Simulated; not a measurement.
# Ga2AsP: tests of the settings, part 4 of 4

The task, for Ga2AsP: relax the cell with several choices of dispersion correction.

DFT PBEsol, scalar-relativistic, plane waves, PAW for the base; runs at other levels say so in their headings and inputs. Earlier steps stand in the parts before. Steps at another level of theory say so in their titles or inputs.

## 6. Relaxation, dispersion correction: r2SCAN, rVV10

Contents of input.yaml:

```yaml
crystal:
  lattice:
    - [1.965109438, 1.134556463, 6.4172648725]
    - [-1.965109438, 1.134556463, 6.4172648725]
    - [0.0, -2.2691129261, 6.4172648725]
  atoms:
    - { symbol: Ga, position: [0.9975557, 0.9975557, 0.9975557] }
    - { symbol: Ga, position: [0.50249104, 0.50249104, 0.50249104] }
    - { symbol: P, position: [0.62501978, 0.62501978, 0.62501978] }
    - { symbol: As, position: [0.12493347, 0.12493347, 0.12493347] }
basis:
  ecutwfc: 500
kpoints:
  mp_grid: { grid: [12, 12, 12] }
hamiltonian:
  xc: r2scan
  dispersion: rvv10
scf:
  occupations: { method: gaussian, width: 0.02 }
output:
  forces: true
  stress: true
  eigenvalues: true
relax:
  adjacent_minimum: "off"
  f_tol: 0.01
  max_steps: 60
  cell: { stress_tol: 0.05 }
```

Launch:

```sh
dft run input.yaml --threads 1 --pin off --max-ram 2560MiB --backend cpu --events-out ev --progress --plain --runs-dir out
```

What it wrote:

```text
Warning: RAYON_NUM_THREADS=1 ignored (pool sized by the plan → 1); use --threads N
basis.fft_grid_basis auto: the FFT boxes are laid along the combinations [[1, 0, -1], [0, 1, -1], [0, 0, 1]] of the cell's own vectors, 3.930, 3.930 and 6.807 Å long. The dense box has 36×36×60 points. Along the cell's own vectors, as sized, it would have 60×60×60, 2.78 times as many. Of the 6 symmetry operations that the crystal satisfies within crystal.symmetry.tolerance (time reversal apart; of a slab, those that keep its plane) the dense box along the cell's own vectors carries 6, and the one as laid loses 4 of those. basis.fft_grid_basis: typed keeps the cell's own vectors: state it where this run's energies or levels are differenced outside the engine with another run's, or held beside a run that keeps those vectors.
Engine: dft, x86_64-unknown-linux-gnu
Pseudopotentials: kind: paw
Pseudopotential: Ga, paw, valence charge 13, recommended cutoff 500 eV (meta_gga), Ga.paw
Pseudopotential: P, paw, valence charge 5, recommended cutoff 500 eV (meta_gga), P.paw
Pseudopotential: As, paw, valence charge 15, recommended cutoff 500 eV (meta_gga), As.paw
Functional definition: r2SCAN+rVV10
  parameter k0 = 0.174
  parameter k1 = 0.065
  parameter a1 = 4.9479
  exchange = r2scan_x(k0 = k0, k1 = k1, a1 = a1)
  correlation = r2scan_c + rvv10(11.95, 0.0093)
Crystal: 4 atoms, lattice volume = 85.845 Å³
Basis set: ecut = 500 eV, 2135 PW (Γ), FFT grids on a1−a3, a2−a3, a3, exchange–correlation on 144×144×240 points (64 copies of the dense FFT grid, shifted against one another)
Bands: 28, of which v1, the nominal top of the filled ones, is band 23 counted from 1 (22 counted from 0)
Symmetry: 6 space group operations
Space group: R3m (ITA 160), of the structure as read, at distance tolerance 4.4e-5 Å
k-points: 189 of 1728 (time reversal used)
Non-local potential: Ga, projectors of the file, l = 0: 2, l = 1: 2, l = 2: 3, l = 3: 1
Non-local potential: P, projectors of the file, l = 0: 2, l = 1: 2, l = 2: 2
Non-local potential: As, projectors of the file, l = 0: 2, l = 1: 2, l = 2: 3, l = 3: 1
PAW form: soft (Blöchl's): semilocal exchange-correlation on the pseudo side does not see the compensation charge
rVV10 density: all electrons in the spheres
PAW frozen core: Ga, regenerated for the run's functional (the file was generated under x = pbe(κ = 0.804, μ = 0.2195149727645171), c = pbe(β = 0.06672455060314922))
PAW frozen core: P, regenerated for the run's functional (the file was generated under x = pbe(κ = 0.804, μ = 0.2195149727645171), c = pbe(β = 0.06672455060314922))
PAW frozen core: As, regenerated for the run's functional (the file was generated under x = pbe(κ = 0.804, μ = 0.2195149727645171), c = pbe(β = 0.06672455060314922))
PAW one-centre angular grid: Ga, 590 points (default); XC on 160 Gauss nodes
PAW one-centre angular grid: P, 302 points (default); XC on 160 Gauss nodes
PAW one-centre angular grid: As, 590 points (default); XC on 160 Gauss nodes
Initial density: superposition of atomic densities (neutral atoms: chi_scale 0, normalization atom), corrected by the library's trained network
Initial wavefunctions: pseudopotential atomic-orbital guess
Functional: x = r2scan, c = r2scan + rvv10(b = 11.95, C = 0.0093); τ floored in thin density (d = 2e-4 eV/Å³)
SCF iter   1: F=—  HF=-13202.063883 eV  |F-HF|=—  |Δ(HF+E_count)|=         —  Δρ=8.28e-3  dr2=3.82e-2  dr2_τ=1.09e-2  ethr=1.77e-3  ⟨swp⟩=6.8  Hψ=24353  notcnv=0
preconditioner: auto → Resta (q_TF=auto, 2.459 Å⁻¹)  ε∞=3.6  [insulator: Δε(μ)=1.443 eV  Ē_g=15.038 eV  σ=0.020 eV  W_gap=1.00  n_scr=22 (ndim 8)  ℏωp=24.0 eV  f_vac=0.044  D(μ)=0.00/eV (n_scr^D=0)  ε∞_Penn≈3.6]
SCF iter   2: F=—  HF=-13202.079798 eV  |F-HF|=—  |Δ(HF+E_count)|=   1.59e-2  Δρ=2.05e-3  dr2=3.38e-3  dr2_τ=1.59e-4  ethr=8.31e-5  ⟨swp⟩=3.0  Hψ=12648  notcnv=0  defer=189
SCF iter   3: F=—  HF=-13202.078802 eV  |F-HF|=—  |Δ(HF+E_count)|=   9.96e-4  Δρ=1.84e-3  dr2=1.60e-3  dr2_τ=2.22e-5  ethr=7.36e-6  ⟨swp⟩=2.0  Hψ=9261  notcnv=0  defer=189
SCF iter   4: F=—  HF=-13202.078872 eV  |F-HF|=—  |Δ(HF+E_count)|=   6.97e-5  Δρ=4.64e-4  dr2=1.86e-4  dr2_τ=2.00e-6  ethr=3.47e-6  ⟨swp⟩=2.8  Hψ=9727  notcnv=0  defer=189
SCF iter   5: F=—  HF=-13202.078860 eV  |F-HF|=—  |Δ(HF+E_count)|=   1.15e-5  Δρ=1.02e-4  dr2=1.30e-5  dr2_τ=2.46e-7  ethr=4.05e-7  ⟨swp⟩=2.0  Hψ=9450  notcnv=0  defer=189
SCF iter   6: F=—  HF=-13202.078862 eV  |F-HF|=—  |Δ(HF+E_count)|=   1.20e-6  Δρ=4.18e-5  dr2=2.09e-6  dr2_τ=3.87e-8  ethr=2.83e-8  ⟨swp⟩=2.0  Hψ=9452  notcnv=0  defer=189
SCF iter   7: F=-13202.078862 eV  HF=-13202.078862 eV  |F-HF|=1.38e-9  |Δ(HF+E_count)|=   6.51e-7  Δρ=6.64e-6  dr2=4.14e-8  dr2_τ=2.02e-9  ethr=2.17e-10  ⟨swp⟩=9.2  Hψ=27519  notcnv=0
SCF 1 converged in 7 iterations: F = -13202.078862 eV  dr2 = 4.14e-8
relax step   1: F+E_penalty+E_count = -13202.07886226 eV  Δ(F+E_penalty+E_count) = +0.000e0 eV  max|allowed force component| = 1.865e-2 eV/Å  Δτ_max = 0.0000 Å  P = -0.754 GPa  Ω = 85.845 Å³  (7 SCF iters, dr2 threshold 1.00e-7 eV, accepted)
Crystal: 4 atoms, lattice volume = 85.170 Å³
rVV10 density: all electrons in the spheres
Initial density: handed on by an earlier stage of this run
Initial wavefunctions: those handed on with the density
iter 1 solved again at ethr=3.18e-7 eV; its pass at ethr=3.10e-3 eV (dr2=1.46e-4 eV) is discarded
SCF iter   1: F=—  HF=-13202.079863 eV  |F-HF|=—  |Δ(HF+E_count)|=         —  Δρ=3.77e-4  dr2=1.41e-4  dr2_τ=2.56e-4  ethr=3.18e-7  ⟨swp⟩=2.5  Hψ=27830  notcnv=0
preconditioner: auto → Resta (q_TF=auto, 2.462 Å⁻¹)  ε∞=3.6  [insulator: Δε(μ)=1.484 eV  Ē_g=14.951 eV  σ=0.020 eV  W_gap=1.00  n_scr=22 (ndim 8)  ℏωp=24.1 eV  f_vac=0.031  D(μ)=0.00/eV (n_scr^D=0)  ε∞_Penn≈3.6]
SCF iter   2: F=—  HF=-13202.080939 eV  |F-HF|=—  |Δ(HF+E_count)|=   1.08e-3  Δρ=2.67e-4  dr2=7.97e-5  dr2_τ=5.10e-7  ethr=3.07e-7  ⟨swp⟩=2.0  Hψ=9502  notcnv=0
SCF iter   3: F=—  HF=-13202.080931 eV  |F-HF|=—  |Δ(HF+E_count)|=   8.48e-6  Δρ=1.09e-4  dr2=1.35e-5  dr2_τ=1.98e-7  ethr=1.73e-7  ⟨swp⟩=2.0  Hψ=6583  notcnv=0
SCF iter   4: F=—  HF=-13202.080931 eV  |F-HF|=—  |Δ(HF+E_count)|=   6.05e-7  Δρ=4.81e-5  dr2=9.46e-7  dr2_τ=1.98e-8  ethr=2.94e-8  ⟨swp⟩=2.0  Hψ=9639  notcnv=0
SCF iter   5: F=-13202.080930 eV  HF=-13202.080930 eV  |F-HF|=3.33e-7  |Δ(HF+E_count)|=   6.73e-7  Δρ=1.78e-5  dr2=3.98e-7  dr2_τ=3.72e-9  ethr=8.70e-10  ⟨swp⟩=7.0  Hψ=25375  notcnv=0
SCF 2 converged in 5 iterations: F = -13202.080930 eV  dr2 = 3.98e-7
relax step   2: F+E_penalty+E_count = -13202.08093011 eV  Δ(F+E_penalty+E_count) = -2.068e-3 eV  max|allowed force component| = 1.284e-2 eV/Å  Δτ_max = 0.0023 Å  P = -0.123 GPa  Ω = 85.170 Å³  energy of the carried Pulay correction = +1.716e-4 eV  (5 SCF iters, dr2 threshold 4.00e-7 eV, accepted)
Crystal: 4 atoms, lattice volume = 85.037 Å³
rVV10 density: all electrons in the spheres
iter 1 solved again at ethr=2.78e-8 eV; its pass at ethr=3.10e-3 eV (dr2=1.28e-5 eV) is discarded
SCF iter   1: F=—  HF=-13202.080966 eV  |F-HF|=—  |Δ(HF+E_count)|=         —  Δρ=1.29e-4  dr2=1.26e-5  dr2_τ=1.68e-5  ethr=2.78e-8  ⟨swp⟩=3.0  Hψ=27013  notcnv=0
preconditioner: auto → Resta (q_TF=auto, 2.463 Å⁻¹)  ε∞=3.6  [insulator: Δε(μ)=1.495 eV  Ē_g=14.956 eV  σ=0.020 eV  W_gap=1.00  n_scr=22 (ndim 8)  ℏωp=24.2 eV  f_vac=0.032  D(μ)=0.00/eV (n_scr^D=0)  ε∞_Penn≈3.6]
SCF iter   2: F=—  HF=-13202.081021 eV  |F-HF|=—  |Δ(HF+E_count)|=   5.42e-5  Δρ=7.76e-5  dr2=4.69e-6  dr2_τ=4.92e-8  ethr=2.73e-8  ⟨swp⟩=2.0  Hψ=8679  notcnv=0
SCF iter   3: F=—  HF=-13202.081020 eV  |F-HF|=—  |Δ(HF+E_count)|=   3.58e-7  Δρ=3.42e-5  dr2=1.18e-6  dr2_τ=8.72e-9  ethr=1.02e-8  ⟨swp⟩=2.3  Hψ=6715  notcnv=0
SCF iter   4: F=—  HF=-13202.081020 eV  |F-HF|=—  |Δ(HF+E_count)|=   3.66e-8  Δρ=1.14e-5  dr2=6.88e-8  dr2_τ=1.44e-9  ethr=2.57e-9  ⟨swp⟩=2.0  Hψ=8454  notcnv=0
SCF iter   5: F=-13202.081020 eV  HF=-13202.081020 eV  |F-HF|=9.79e-9  |Δ(HF+E_count)|=   4.24e-8  Δρ=3.98e-6  dr2=1.57e-8  dr2_τ=2.16e-10  ethr=8.25e-11  ⟨swp⟩=6.0  Hψ=23986  notcnv=0
SCF 3 converged in 5 iterations: F = -13202.081020 eV  dr2 = 1.57e-8
relax step   3: F+E_penalty+E_count = -13202.08102031 eV  Δ(F+E_penalty+E_count) = -9.020e-5 eV  max|allowed force component| = 1.812e-3 eV/Å  Δτ_max = 0.0012 Å  P = +0.005 GPa  Ω = 85.037 Å³  energy of the carried Pulay correction = +2.056e-4 eV  (5 SCF iters, dr2 threshold 3.79e-8 eV, accepted)
Basis set: ecut = 500 eV, 2135 PW (Γ), FFT grids on a1−a3, a2−a3, a3, exchange–correlation on 128×128×240 points (64 copies of the dense FFT grid, shifted against one another)
rVV10 density: all electrons in the spheres
Initial wavefunctions: pseudopotential atomic-orbital guess (no wavefunctions were taken with the density)
iter 1 solved again at ethr=5.32e-7 eV; its pass at ethr=3.10e-3 eV (dr2=2.45e-4 eV) is discarded
SCF iter   1: F=—  HF=-13202.080825 eV  |F-HF|=—  |Δ(HF+E_count)|=         —  Δρ=1.50e-5  dr2=5.79e-8  dr2_τ=2.31e-8  ethr=5.32e-7  ⟨swp⟩=3.1  Hψ=36025  notcnv=0
eigensolver tolerance schedule: the retry pair's looser diagonalisation over-reported the residual by 4221.56 of it (diagonalisation noise at 2.63 of the residual, at the tolerance the schedule requests for it); recorded, not acted on — ethr = c·dr2/N_el stays at c = 1.0e-1
preconditioner: auto → Resta (q_TF=auto, 2.463 Å⁻¹)  ε∞=3.6  [insulator: Δε(μ)=1.497 eV  Ē_g=14.955 eV  σ=0.020 eV  W_gap=1.00  n_scr=22 (ndim 8)  ℏωp=24.2 eV  f_vac=0.033  D(μ)=0.00/eV (n_scr^D=0)  ε∞_Penn≈3.6]
SCF iter   2: F=—  HF=-13202.080824 eV  |F-HF|=—  |Δ(HF+E_count)|=   7.66e-7  Δρ=8.62e-6  dr2=2.33e-8  dr2_τ=3.31e-9  ethr=1.26e-10  ⟨swp⟩=3.1  Hψ=12961  notcnv=0
SCF iter   3: F=—  HF=-13202.080824 eV  |F-HF|=—  |Δ(HF+E_count)|=   3.92e-8  Δρ=2.39e-6  dr2=2.50e-9  dr2_τ=1.56e-10  ethr=5.06e-11  ⟨swp⟩=2.0  Hψ=6440  notcnv=0
SCF iter   4: F=—  HF=-13202.080824 eV  |F-HF|=—  |Δ(HF+E_count)|=  2.44e-10  Δρ=5.99e-7  dr2=2.51e-10  dr2_τ=3.93e-12  ethr=5.44e-12  ⟨swp⟩=2.0  Hψ=8409  notcnv=0
SCF iter   5: F=—  HF=-13202.080824 eV  |F-HF|=—  |Δ(HF+E_count)|=  7.28e-12  Δρ=2.37e-7  dr2=4.68e-11  dr2_τ=1.21e-12  ethr=1.00e-12  ⟨swp⟩=2.0  Hψ=8732  notcnv=0
SCF iter   6: F=-13202.080824 eV  HF=-13202.080824 eV  |F-HF|=0.00e0  |Δ(HF+E_count)|=  1.82e-12  Δρ=1.07e-7  dr2=1.08e-11  dr2_τ=2.48e-13  ethr=1.00e-12  ⟨swp⟩=5.9  Hψ=21727  notcnv=0
SCF 4 converged in 6 iterations: F = -13202.080824 eV  dr2 = 1.08e-11
relax step   4: F+E_penalty+E_count = -13202.08082435 eV  Δ(F+E_penalty+E_count) = +1.960e-4 eV  max|allowed force component| = 1.835e-3 eV/Å  Δτ_max = 0.0000 Å  P = +0.003 GPa  Ω = 85.037 Å³  stress off target by 2.05e-2 GPa  SCF on the basis re-selected at this cell (its energy is not comparable with the rows above)  (6 SCF iters)
basis re-selected at this cell: Δ(F+E_penalty+E_count) = +1.960e-4 eV, ΔP = -0.002 GPa vs the last step (what re-selecting the basis moved, of the pressure what is left beyond the Pulay correction that the steps carried, after the strain that the cell walked since its last selection, with what the two solves' SCF thresholds leave and, on support functions, any second-order correction that the steps lacked; it is no measure of the basis error at this ecutwfc). The dense FFT grid was sized anew with the basis: this SCF ran on 32×32×60 points, the steps before it on 36×36×60, so part of this shift can come from that change (see relax.cell in the input reference). This SCF's stress stands 2.05e-2 GPa from its target on what of the cell is left free (relax.cell.stress_tol is 5.00e-2 GPa) and its largest allowed force component is 1.83e-3 eV/Å (relax.f_tol is 1.00e-2 eV/Å): within both
SCF converged after 6 iterations
Free energy (F): -13202.080824 eV
Harris-Foulkes:  -13202.080824 eV  (|F-HF|=0.00e0)
Internal energy: -13202.080824 eV  (E = F + TS)
E sigma→0 (E₀):  -13202.080824 eV
Fermi energy:    8.368141 eV
--- Per-component energies (eV) ---
  E_band       = -397.203737
  E_kinetic    = 404.088853
  E_local      = -6372.582580  (includes V_loc(G=0)·N_el)
  E_nonlocal   = 217.277741
  E_hartree    = 3123.349990
  E_xc         = -253.570530
  E_vxc        = -267.821746  (∫ρ·V_xc dr)
  E_paw        = -6431.658507  (= ΣΔE_a)
  E_vpaw       = -638.391828  (= ΣTr[D̂ρ^β])
  E_aug_tail   = -0.000029  (compensation charges beyond the density's cutoff)
  E_vtau       = 13.525979  (kinetic-family band-sum trace: ∫τ·v_τ [+ j·A + Jᵃ·Aᵃ] dr)
  E_ewald      = -3886.131374
  E_core_change = -2.854390  (= ΣΔE_core)
  E_smearing   = -0.000000  (= −TS)
  E_closure    = -0.000000  (closes the sum)
  Σ components = -13202.080824   (vs F -13202.080824, Δ=0.00e0)
--- Forces (eV/Å), atoms counted from 1 ---
  atom   1  Ga     0.00000000    -0.00000000     0.00183435
  atom   2  Ga     0.00000000     0.00000000    -0.00063119
  atom   3  P      0.00000000     0.00000000    -0.00090939
  atom   4  As    -0.00000000     0.00000000    -0.00029551
  max |Σ_I F_I| component: 1.74e-6 eV/Å
--- Stress (GPa, compression-positive) ---
       -0.005642       0.000000       0.000000
        0.000000      -0.005642      -0.000000
        0.000000      -0.000000       0.020521
  P = ⅓ Tr σ = 0.0031 GPa (0.031 kbar)
--- Band table (eV; the first three rows and the last of 189) ---
  k-point 0: bands = ["-28.0499", "-28.0470", "-28.0470", "-28.0339", "-28.0339", "-7.7154", "-7.6420", "-7.6420", "-7.5577", "-7.5577", "-7.5388", "-7.4832", "-7.4832", "-7.3971", "-7.3971", "-5.6534", "-3.6037", "0.6378", "6.2585", "6.2585", "7.5108", "7.6196", "7.6196", "9.1165", "9.3339", "11.5735", "11.5735", "11.6693"]
  k-point 1: bands = ["-28.0498", "-28.0471", "-28.0470", "-28.0339", "-28.0338", "-7.7155", "-7.6455", "-7.6395", "-7.5589", "-7.5570", "-7.5383", "-7.4857", "-7.4811", "-7.3986", "-7.3971", "-5.5686", "-3.5476", "0.6929", "5.6591", "6.1542", "6.7646", "7.3654", "7.4115", "9.6731", "9.9704", "11.4836", "11.8632", "11.9362"]
  k-point 2: bands = ["-28.0496", "-28.0471", "-28.0468", "-28.0340", "-28.0336", "-7.7172", "-7.6538", "-7.6331", "-7.5620", "-7.5550", "-7.5397", "-7.4888", "-7.4754", "-7.4023", "-7.3968", "-5.3203", "-3.3890", "0.8339", "4.5805", "5.4110", "5.8995", "6.9421", "6.9557", "10.2915", "10.6307", "11.3805", "12.3840", "12.5596"]
  k-point 188: bands = ["-28.0499", "-28.0470", "-28.0470", "-28.0339", "-28.0339", "-7.7060", "-7.6403", "-7.6403", "-7.5578", "-7.5549", "-7.5549", "-7.4871", "-7.4871", "-7.3979", "-7.3979", "-4.9902", "-4.7363", "3.2814", "3.5623", "6.5155", "6.5155", "7.1398", "7.1398", "9.4735", "9.9778", "12.2746", "12.2746", "12.7916"]
--- Relaxed structure (3 steps of the walk, 3 accepted, 1 SCFs on fresh bases) ---
  F+E_penalty+E_count = -13202.08082435 eV   max|allowed force component| = 1.835e-3 eV/Å   (the final SCF, on the basis selected at the relaxed cell)
  cell:  # Å, volume = 85.0372 Å³
    - [1.9586136842917234, 1.1308061378476917, 6.3991243684808445]
    - [-1.9586136842917234, 1.1308061378476917, 6.3991243684808445]
    - [0.0, -2.2616122757452417, 6.399124368472034]
  atoms:
    - { symbol: Ga, position: [0.9975972897074893, 0.9975972897074893, 0.9975972897074893] }
    - { symbol: Ga, position: [0.5024734714580615, 0.5024734714580615, 0.5024734714580615] }
    - { symbol: P, position: [0.6250939609733733, 0.6250939609733733, 0.6250939609733734] }
    - { symbol: As, position: [0.12483526786107568, 0.12483526786107568, 0.12483526786107571] }
```

Run time: 6 min. Hardware: 1 thread of Intel Xeon Platinum 8375C at 2.90GHz (Ice Lake), shared host; peak memory 1 GiB.

Step by step:

```csv
step,energy from step 1 (eV/cell),largest force component (eV/Å),pressure (GPa),volume (Å³)
1,0.0000,0.0187,-0.75,85.84
2,-0.0021,0.0128,-0.12,85.17
3,-0.0022,0.0018,0.00,85.04
4,-0.0020,0.0018,0.00,85.04
```

Step 1 is the start. Step 4 repeats the geometry before it on a plane-wave basis chosen anew for that cell, so its energy need not be comparable with the rows above.

Lengths and angles in the start's conventional setting:

|  | before | after | change |
| --- | --- | --- | --- |
| a (Å) | 3.930 | 3.917 | -0.3 % |
| b (Å) | 3.930 | 3.917 | -0.3 % |
| c (Å) | 19.252 | 19.197 | -0.3 % |
| volume (Å³/atom) | 21.46 | 21.26 | -0.9 % |
| shortest distance (Å) | 2.359 | 2.354 | -0.2 % |
| space group (0.01 Å) | R3m | R3m | same |

Forces and stress were held to the start's 6 operations: a distortion of lower symmetry was not tested.

Result: -3300.5202 eV/atom at zero smearing, volume 21.26 Å³/atom and a gap of 1.50 eV on the mesh.

## 7. Summary: the dispersion correction of a full relaxation

Each run relaxed cell and atoms to zero pressure from the same start. Lengths are those of the conventional cell, space group R3m.

```
dispersion correction  a (Å)   c (Å)  volume (Å³/atom)  volume against the start  gap on the mesh (eV)  CPU time
         PBEsol, none  3.922  19.226             21.34                    -0.5 %                  0.96   2.4 min
       PBEsol, D3(BJ)  3.885  19.045             20.75                    -3.3 %                  1.12   2.8 min
   PBEsol, D3(BJ)+ATM  3.890  19.067             20.82                    -3.0 %                  1.10   2.7 min
           PBEsol, D4  3.894  19.087             20.88                    -2.7 %                  1.09   3.2 min
         r2SCAN, none  3.929  19.264             21.46                    +0.0 %                  1.46   3.8 min
        r2SCAN, rVV10  3.917  19.197             21.26                    -0.9 %                  1.50     6 min
```

CPU times come from a shared host, so they are rough.

## 8. Summary of results

This closing draws on all 4 parts.

```
                                         quantity                                                                                                                                value
relaxed volume by dispersion correction (Å³/atom)  PBEsol, none: 21.34; PBEsol, D3(BJ): 20.75; PBEsol, D3(BJ)+ATM: 20.82; PBEsol, D4: 20.88; r2SCAN, none: 21.46; r2SCAN, rVV10: 21.26
```

In words: The relaxed volumes span 3.5 %, from PBEsol, D3(BJ) (smallest) to r2SCAN, none (largest). The pair corrections change the volume by up to -2.8 %; an added attraction shrinks any cell somewhat, needed or not.
